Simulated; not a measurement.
# InH₃+ (doublet): PBE, r2SCAN, PBE0 over a scan of the distance In1–H3, def2-SVP

Aim: run InH₃+ (doublet) with these functionals over a scan of the distance In1–H3, and hold them against the top wave-function level at the same points.

Computed with an electronic-structure code, Gaussian basis. Level: def2-SVP, all electrons in the functionals.

To be run: PBE, r2SCAN, PBE0, at 1.318 Å; 1.473 Å; 1.669 Å; 1.815 Å; 2.011 Å; 2.342 Å; 2.667 Å; 3.016 Å; 3.685 Å; 4.482 Å; 5.757 Å.

39 further runs of the same task are left out: 21 for a known fault of the program, 15 that didn't finish, 3 set aside as unsound or not needed.

### 1 The system

The geometry derives from a PBE0/def2-TZVP stationary point (not a proven minimum). One bond is set to the value named and the two fragments are kept rigid. No spin-orbit coupling is included. Elements past krypton take def2 core potentials.

4 atoms, charge 1, spin multiplicity 2.

Atoms are counted from 1 here; the program's logs count them from 0.

Bond lengths: In1–H3 1.669 Å, In1–H4 1.668 Å. Angles: H3–In1–H4 174.7°.

Geometry (Å):

```xyz
4
H3In
In    0.0000   -0.0188    0.0006
H     0.0000    2.3330   -0.0684
H     0.0000   -0.1443   -1.6632
H     0.0000   -0.0483    1.6687
```

No dispersion term is added.

The geometry shown and the zero of energy belong to the point 1.669 Å. The yardstick, FCI, and other wave-function levels (R restricted, U unrestricted, valence and pair active spaces) come from earlier runs.

### 2 PBE, 1.318 Å

in.yaml

```yaml
crystal:
  periodic: [false, false, false]
  atoms:
    - {symbol: In, position_ang: [0.000000, -0.019015, -0.002437]}
    - {symbol: H, position_ang: [0.000000, 2.332824, -0.071425]}
    - {symbol: H, position_ang: [0.000000, -0.118151, -1.316703]}
    - {symbol: H, position_ang: [0.000000, -0.048561, 1.665685]}
basis:
  gaussian: {orbitals: def2-SVP}
total_charge: 1
magnetization: {spin_polarized: true, initial_magnetization: 1}
hamiltonian: {xc: {name: PBE}}
output: {orbitals: {seedname: orbitals}}
```

The run is started by

```console
$ dft run in.yaml --threads 1 --pin off --events-out ev --progress --plain --max-ram 2393MiB
```

The program printed:

```text
Functional definition: PBE
  name "PBE"
  cite "Perdew, Burke & Ernzerhof, Phys. Rev. Lett. 77, 3865 (1996) doi:10.1103/PhysRevLett.77.3865"
  parent pbe
  parameter kappa = 0.804
  parameter beta = 0.06672455060314922
  exchange = pbe_x(kappa = kappa, mu = beta*pi^2/3)
  correlation = pbe_c(beta = beta)
490 factors; their error is unknown
mean field evaluation 1: about -5208.8582 eV, gradient 1.2e1 eV
mean field evaluation 2: about -5209.6889 eV, gradient 6.3e0 eV
mean field evaluation 4: about -5210.0096 eV, gradient 2.0e-1 eV
mean field evaluation 8: about -5210.0069 eV, gradient 1.2e-2 eV
mean field -5210.00693429 eV, -191.4642233657 hartree, gradient 9.6e-6 eV, S^2 0.750992; 0 other end points of the search recorded, 0 dependent functions left out
reference -5210.00697734 eV, -191.4642249475 hartree; 12, 11 occupied and 29, 30 virtual orbitals, 490 factors
Total energy: -5210.00697734 eV, -191.4642249475 hartree
```

Wall time 1.5 s (1 thread of Intel Xeon 6975P-C, shared host).

From the report: ⟨S²⟩ of the determinant 0.751 (pure doublet: 0.75).

### 3 PBE, 1.473 Å

in.yaml

```yaml
crystal:
  periodic: [false, false, false]
  atoms:
    - {symbol: In, position_ang: [0.000000, -0.018916, -0.001115]}
    - {symbol: H, position_ang: [0.000000, 2.332923, -0.070103]}
    - {symbol: H, position_ang: [0.000000, -0.129710, -1.469942]}
    - {symbol: H, position_ang: [0.000000, -0.048462, 1.667007]}
basis:
  gaussian: {orbitals: def2-SVP}
total_charge: 1
magnetization: {spin_polarized: true, initial_magnetization: 1}
hamiltonian: {xc: {name: PBE}}
output: {orbitals: {seedname: orbitals}}
```

The command is unchanged.

The program printed, shortened:

```text
Functional definition: PBE
  name "PBE"
  cite "Perdew, Burke & Ernzerhof, Phys. Rev. Lett. 77, 3865 (1996) doi:10.1103/PhysRevLett.77.3865"
  parent pbe
[...]
490 factors; their error is unknown
[...]
mean field -5211.16470419 eV, -191.5067706247 hartree, gradient 1.0e-5 eV, S^2 0.751009; 0 other end points of the search recorded, 0 dependent functions left out
reference -5211.16474698 eV, -191.5067721971 hartree; 12, 11 occupied and 29, 30 virtual orbitals, 490 factors
Total energy: -5211.16474698 eV, -191.5067721971 hartree
```

It took 0.61 s on 1 thread of Intel Xeon 6975P-C, shared host.

From the report: ⟨S²⟩ of the determinant 0.751 (pure doublet: 0.75).

### 4 PBE, 1.669 Å

in.yaml

```yaml
crystal:
  periodic: [false, false, false]
  atoms:
    - {symbol: In, position_ang: [0.000000, -0.018790, 0.000553]}
    - {symbol: H, position_ang: [0.000000, 2.333049, -0.068435]}
    - {symbol: H, position_ang: [0.000000, -0.144290, -1.663229]}
    - {symbol: H, position_ang: [0.000000, -0.048336, 1.668675]}
basis:
  gaussian: {orbitals: def2-SVP}
total_charge: 1
magnetization: {spin_polarized: true, initial_magnetization: 1}
hamiltonian: {xc: {name: PBE}}
output: {orbitals: {seedname: orbitals}}
```

The command is unchanged.

The program printed, shortened:

```text
Functional definition: PBE
  name "PBE"
  cite "Perdew, Burke & Ernzerhof, Phys. Rev. Lett. 77, 3865 (1996) doi:10.1103/PhysRevLett.77.3865"
  parent pbe
[...]
490 factors; their error is unknown
[...]
mean field -5211.58085491 eV, -191.5220638816 hartree, gradient 7.2e-6 eV, S^2 0.751086; 0 other end points of the search recorded, 0 dependent functions left out
reference -5211.58089697 eV, -191.5220654272 hartree; 12, 11 occupied and 29, 30 virtual orbitals, 490 factors
Total energy: -5211.58089697 eV, -191.5220654272 hartree
```

Wall time 0.6 s (1 thread of Intel Xeon 6975P-C, shared host).

From the report: ⟨S²⟩ of the determinant 0.751 (pure doublet: 0.75).

### 5 PBE, 1.815 Å

in.yaml

```yaml
crystal:
  periodic: [false, false, false]
  atoms:
    - {symbol: In, position_ang: [0.000000, -0.018696, 0.001802]}
    - {symbol: H, position_ang: [0.000000, 2.333143, -0.067186]}
    - {symbol: H, position_ang: [0.000000, -0.155214, -1.808056]}
    - {symbol: H, position_ang: [0.000000, -0.048242, 1.669924]}
basis:
  gaussian: {orbitals: def2-SVP}
total_charge: 1
magnetization: {spin_polarized: true, initial_magnetization: 1}
hamiltonian: {xc: {name: PBE}}
output: {orbitals: {seedname: orbitals}}
```

The command is unchanged.

The program printed, shortened:

```text
Functional definition: PBE
  name "PBE"
  cite "Perdew, Burke & Ernzerhof, Phys. Rev. Lett. 77, 3865 (1996) doi:10.1103/PhysRevLett.77.3865"
  parent pbe
[...]
490 factors; their error is unknown
[...]
mean field -5211.49939363 eV, -191.5190702346 hartree, gradient 3.2e-5 eV, S^2 0.751224; 0 other end points of the search recorded, 0 dependent functions left out
reference -5211.49943544 eV, -191.5190717713 hartree; 12, 11 occupied and 29, 30 virtual orbitals, 490 factors
Total energy: -5211.49943544 eV, -191.5190717713 hartree
```

Wall time 0.6 s (1 thread of Intel Xeon 6975P-C, shared host).

From the report: ⟨S²⟩ of the determinant 0.751 (pure doublet: 0.75).

From 1.669 Å: +1.9 kcal/mol.

### 6 PBE, 2.011 Å

in.yaml

```yaml
crystal:
  periodic: [false, false, false]
  atoms:
    - {symbol: In, position_ang: [0.000000, -0.018570, 0.003474]}
    - {symbol: H, position_ang: [0.000000, 2.333269, -0.065514]}
    - {symbol: H, position_ang: [0.000000, -0.169831, -2.001829]}
    - {symbol: H, position_ang: [0.000000, -0.048116, 1.671596]}
basis:
  gaussian: {orbitals: def2-SVP}
total_charge: 1
magnetization: {spin_polarized: true, initial_magnetization: 1}
hamiltonian: {xc: {name: PBE}}
output: {orbitals: {seedname: orbitals}}
```

The command is unchanged.

The program printed, shortened:

```text
Functional definition: PBE
  name "PBE"
  cite "Perdew, Burke & Ernzerhof, Phys. Rev. Lett. 77, 3865 (1996) doi:10.1103/PhysRevLett.77.3865"
  parent pbe
[...]
490 factors; their error is unknown
[...]
mean field -5211.14037475 eV, -191.5058765342 hartree, gradient 1.3e-5 eV, S^2 0.751692; 0 other end points of the search recorded, 0 dependent functions left out
reference -5211.14041637 eV, -191.5058780637 hartree; 12, 11 occupied and 29, 30 virtual orbitals, 490 factors
Total energy: -5211.14041637 eV, -191.5058780637 hartree
```

Wall time 0.54 s (1 thread of Intel Xeon 6975P-C, shared host).

From the report: ⟨S²⟩ of the determinant 0.752 (pure doublet: 0.75).

From 1.669 Å: +10.2 kcal/mol.

### 7 PBE, 2.342 Å

in.yaml

```yaml
crystal:
  periodic: [false, false, false]
  atoms:
    - {symbol: In, position_ang: [0.000000, -0.018357, 0.006297]}
    - {symbol: H, position_ang: [0.000000, 2.333482, -0.062691]}
    - {symbol: H, position_ang: [0.000000, -0.194515, -2.329068]}
    - {symbol: H, position_ang: [0.000000, -0.047903, 1.674419]}
basis:
  gaussian: {orbitals: def2-SVP}
total_charge: 1
magnetization: {spin_polarized: true, initial_magnetization: 1}
hamiltonian: {xc: {name: PBE}}
output: {orbitals: {seedname: orbitals}}
```

Same command.

The program printed, shortened:

```text
Functional definition: PBE
  name "PBE"
  cite "Perdew, Burke & Ernzerhof, Phys. Rev. Lett. 77, 3865 (1996) doi:10.1103/PhysRevLett.77.3865"
  parent pbe
[...]
490 factors; their error is unknown
[...]
mean field -5210.32167891 eV, -191.4757900172 hartree, gradient 2.2e-5 eV, S^2 0.758970; 2 other end points of the search recorded, 0 dependent functions left out
reference -5210.32172069 eV, -191.4757915524 hartree; 12, 11 occupied and 29, 30 virtual orbitals, 490 factors
Total energy: -5210.32172069 eV, -191.4757915524 hartree
```

It took 0.69 s on 1 thread of Intel Xeon 6975P-C, shared host.

From the report: ⟨S²⟩ of the determinant 0.759 (pure doublet: 0.75).

From 1.669 Å: +29.0 kcal/mol.

### 8 PBE, 2.667 Å

in.yaml

```yaml
crystal:
  periodic: [false, false, false]
  atoms:
    - {symbol: In, position_ang: [0.000000, -0.018148, 0.009069]}
    - {symbol: H, position_ang: [0.000000, 2.333691, -0.059919]}
    - {symbol: H, position_ang: [0.000000, -0.218751, -2.650376]}
    - {symbol: H, position_ang: [0.000000, -0.047694, 1.677191]}
basis:
  gaussian: {orbitals: def2-SVP}
total_charge: 1
magnetization: {spin_polarized: true, initial_magnetization: 1}
hamiltonian: {xc: {name: PBE}}
output: {orbitals: {seedname: orbitals}}
```

The command is unchanged.

The program printed, shortened:

```text
Functional definition: PBE
  name "PBE"
  cite "Perdew, Burke & Ernzerhof, Phys. Rev. Lett. 77, 3865 (1996) doi:10.1103/PhysRevLett.77.3865"
  parent pbe
[...]
490 factors; their error is unknown
[...]
mean field -5209.61778059 eV, -191.4499222309 hartree, gradient 3.1e-5 eV, S^2 0.987381; 2 other end points of the search recorded, 0 dependent functions left out
reference -5209.61782313 eV, -191.4499237941 hartree; 12, 11 occupied and 29, 30 virtual orbitals, 490 factors
Total energy: -5209.61782313 eV, -191.4499237941 hartree
```

It took 0.78 s on 1 thread of Intel Xeon 6975P-C, shared host.

From the report: ⟨S²⟩ of the determinant 0.987 (pure doublet: 0.75).

From 1.669 Å: +45.3 kcal/mol.

### 9 PBE, 3.016 Å

in.yaml

```yaml
crystal:
  periodic: [false, false, false]
  atoms:
    - {symbol: In, position_ang: [0.000000, -0.017923, 0.012046]}
    - {symbol: H, position_ang: [0.000000, 2.333916, -0.056942]}
    - {symbol: H, position_ang: [0.000000, -0.244777, -2.995410]}
    - {symbol: H, position_ang: [0.000000, -0.047469, 1.680168]}
basis:
  gaussian: {orbitals: def2-SVP}
total_charge: 1
magnetization: {spin_polarized: true, initial_magnetization: 1}
hamiltonian: {xc: {name: PBE}}
output: {orbitals: {seedname: orbitals}}
```

The command is unchanged.

The program printed, shortened:

```text
Functional definition: PBE
  name "PBE"
  cite "Perdew, Burke & Ernzerhof, Phys. Rev. Lett. 77, 3865 (1996) doi:10.1103/PhysRevLett.77.3865"
  parent pbe
[...]
490 factors; their error is unknown
[...]
mean field -5209.25041787 eV, -191.4364219001 hartree, gradient 6.5e-5 eV, S^2 1.264147; 7 other end points of the search recorded, 0 dependent functions left out
reference -5209.25046207 eV, -191.4364235242 hartree; 12, 11 occupied and 29, 30 virtual orbitals, 490 factors
Total energy: -5209.25046207 eV, -191.4364235242 hartree
```

It took 2.2 s on 1 thread of Intel Xeon 6975P-C, shared host.

From the report: ⟨S²⟩ of the determinant 1.264 (pure doublet: 0.75). The determinant is far from a pure spin state, so its energy mixes those of several spin states (harmless only where they are near-degenerate, as at dissociation).

From 1.669 Å: +53.7 kcal/mol.

### 10 PBE, 3.685 Å

in.yaml

```yaml
crystal:
  periodic: [false, false, false]
  atoms:
    - {symbol: In, position_ang: [0.000000, -0.017493, 0.017752]}
    - {symbol: H, position_ang: [0.000000, 2.334346, -0.051236]}
    - {symbol: H, position_ang: [0.000000, -0.294667, -3.656809]}
    - {symbol: H, position_ang: [0.000000, -0.047039, 1.685874]}
basis:
  gaussian: {orbitals: def2-SVP}
total_charge: 1
magnetization: {spin_polarized: true, initial_magnetization: 1}
hamiltonian: {xc: {name: PBE}}
output: {orbitals: {seedname: orbitals}}
```

Launched as before.

The program printed, shortened:

```text
Functional definition: PBE
  name "PBE"
  cite "Perdew, Burke & Ernzerhof, Phys. Rev. Lett. 77, 3865 (1996) doi:10.1103/PhysRevLett.77.3865"
  parent pbe
[...]
490 factors; their error is unknown
[...]
mean field -5209.01634259 eV, -191.4278197922 hartree, gradient 1.0e-5 eV, S^2 1.379335; 7 other end points of the search recorded, 0 dependent functions left out
reference -5209.01638930 eV, -191.4278215088 hartree; 12, 11 occupied and 29, 30 virtual orbitals, 490 factors
Total energy: -5209.01638930 eV, -191.4278215088 hartree
```

It took 2.8 s on 1 thread of Intel Xeon 6975P-C, shared host.

From the report: ⟨S²⟩ of the determinant 1.379 (pure doublet: 0.75). The determinant is far from a pure spin state, so its energy mixes those of several spin states (harmless only where they are near-degenerate, as at dissociation).

From 1.669 Å: +59.1 kcal/mol.

### 11 PBE, 4.482 Å

in.yaml

```yaml
crystal:
  periodic: [false, false, false]
  atoms:
    - {symbol: In, position_ang: [0.000000, -0.016980, 0.024550]}
    - {symbol: H, position_ang: [0.000000, 2.334859, -0.044438]}
    - {symbol: H, position_ang: [0.000000, -0.354102, -4.444754]}
    - {symbol: H, position_ang: [0.000000, -0.046526, 1.692672]}
basis:
  gaussian: {orbitals: def2-SVP}
total_charge: 1
magnetization: {spin_polarized: true, initial_magnetization: 1}
hamiltonian: {xc: {name: PBE}}
output: {orbitals: {seedname: orbitals}}
```

The command is unchanged.

The program printed, shortened:

```text
Functional definition: PBE
  name "PBE"
  cite "Perdew, Burke & Ernzerhof, Phys. Rev. Lett. 77, 3865 (1996) doi:10.1103/PhysRevLett.77.3865"
  parent pbe
[...]
490 factors; their error is unknown
[...]
mean field -5208.93781474 eV, -191.4249339467 hartree, gradient 4.2e-5 eV, S^2 1.402529; 7 other end points of the search recorded, 0 dependent functions left out
reference -5208.93786421 eV, -191.4249357648 hartree; 12, 11 occupied and 29, 30 virtual orbitals, 490 factors
Total energy: -5208.93786421 eV, -191.4249357648 hartree
```

Run time: 3.4 s. Hardware: 1 thread of Intel Xeon 6975P-C, shared host.

From the report: ⟨S²⟩ of the determinant 1.403 (pure doublet: 0.75). The determinant is far from a pure spin state, so its energy mixes those of several spin states (harmless only where they are near-degenerate, as at dissociation).

From 1.669 Å: +60.9 kcal/mol.

### 12 PBE, 5.757 Å

in.yaml

```yaml
crystal:
  periodic: [false, false, false]
  atoms:
    - {symbol: In, position_ang: [0.000000, -0.016160, 0.035424]}
    - {symbol: H, position_ang: [0.000000, 2.335679, -0.033564]}
    - {symbol: H, position_ang: [0.000000, -0.449183, -5.705267]}
    - {symbol: H, position_ang: [0.000000, -0.045706, 1.703546]}
basis:
  gaussian: {orbitals: def2-SVP}
total_charge: 1
magnetization: {spin_polarized: true, initial_magnetization: 1}
hamiltonian: {xc: {name: PBE}}
output: {orbitals: {seedname: orbitals}}
```

The command is unchanged.

The program printed, shortened:

```text
Functional definition: PBE
  name "PBE"
  cite "Perdew, Burke & Ernzerhof, Phys. Rev. Lett. 77, 3865 (1996) doi:10.1103/PhysRevLett.77.3865"
  parent pbe
[...]
490 factors; their error is unknown
[...]
mean field -5208.92579472 eV, -191.4244922193 hartree, gradient 5.8e-6 eV, S^2 1.384590; 7 other end points of the search recorded, 0 dependent functions left out
reference -5208.92584646 eV, -191.4244941208 hartree; 12, 11 occupied and 29, 30 virtual orbitals, 490 factors
Total energy: -5208.92584646 eV, -191.4244941208 hartree
```

Run time: 3.2 s. Hardware: 1 thread of Intel Xeon 6975P-C, shared host.

From the report: ⟨S²⟩ of the determinant 1.385 (pure doublet: 0.75). The determinant is far from a pure spin state, so its energy mixes those of several spin states (harmless only where they are near-degenerate, as at dissociation).

From 1.669 Å: +61.2 kcal/mol.

### 13 r2SCAN, 1.318 Å

in.yaml

```yaml
crystal:
  periodic: [false, false, false]
  atoms:
    - {symbol: In, position_ang: [0.000000, -0.019015, -0.002437]}
    - {symbol: H, position_ang: [0.000000, 2.332824, -0.071425]}
    - {symbol: H, position_ang: [0.000000, -0.118151, -1.316703]}
    - {symbol: H, position_ang: [0.000000, -0.048561, 1.665685]}
basis:
  gaussian: {orbitals: def2-SVP}
total_charge: 1
magnetization: {spin_polarized: true, initial_magnetization: 1}
hamiltonian: {xc: {name: r2SCAN}}
```

Same command.

The program printed, shortened:

```text
Functional definition: r2SCAN
  name "r2SCAN"
  cite "Furness, Kaplan, Ning, Perdew & Sun, J. Phys. Chem. Lett. 11, 8208 (2020) doi:10.1021/acs.jpclett.0c02405"
  cite "Furness, Kaplan, Ning, Perdew & Sun, J. Phys. Chem. Lett. 11, 9248 (2020) doi:10.1021/acs.jpclett.0c03077"
  parent r2scan
[...]
490 factors; their error is unknown
[...]
mean field -5212.05869993 eV, -191.5396243620 hartree, gradient 1.6e-5 eV, S^2 0.751707; 0 other end points of the search recorded, 0 dependent functions left out
reference -5212.05871529 eV, -191.5396249268 hartree; 12, 11 occupied and 29, 30 virtual orbitals, 490 factors
Total energy: -5212.05871529 eV, -191.5396249268 hartree
```

Wall time 1.5 s (1 thread of Intel Xeon 6975P-C, shared host).

From the report: ⟨S²⟩ of the determinant 0.752 (pure doublet: 0.75).

(Continued in part 2 of 4.)
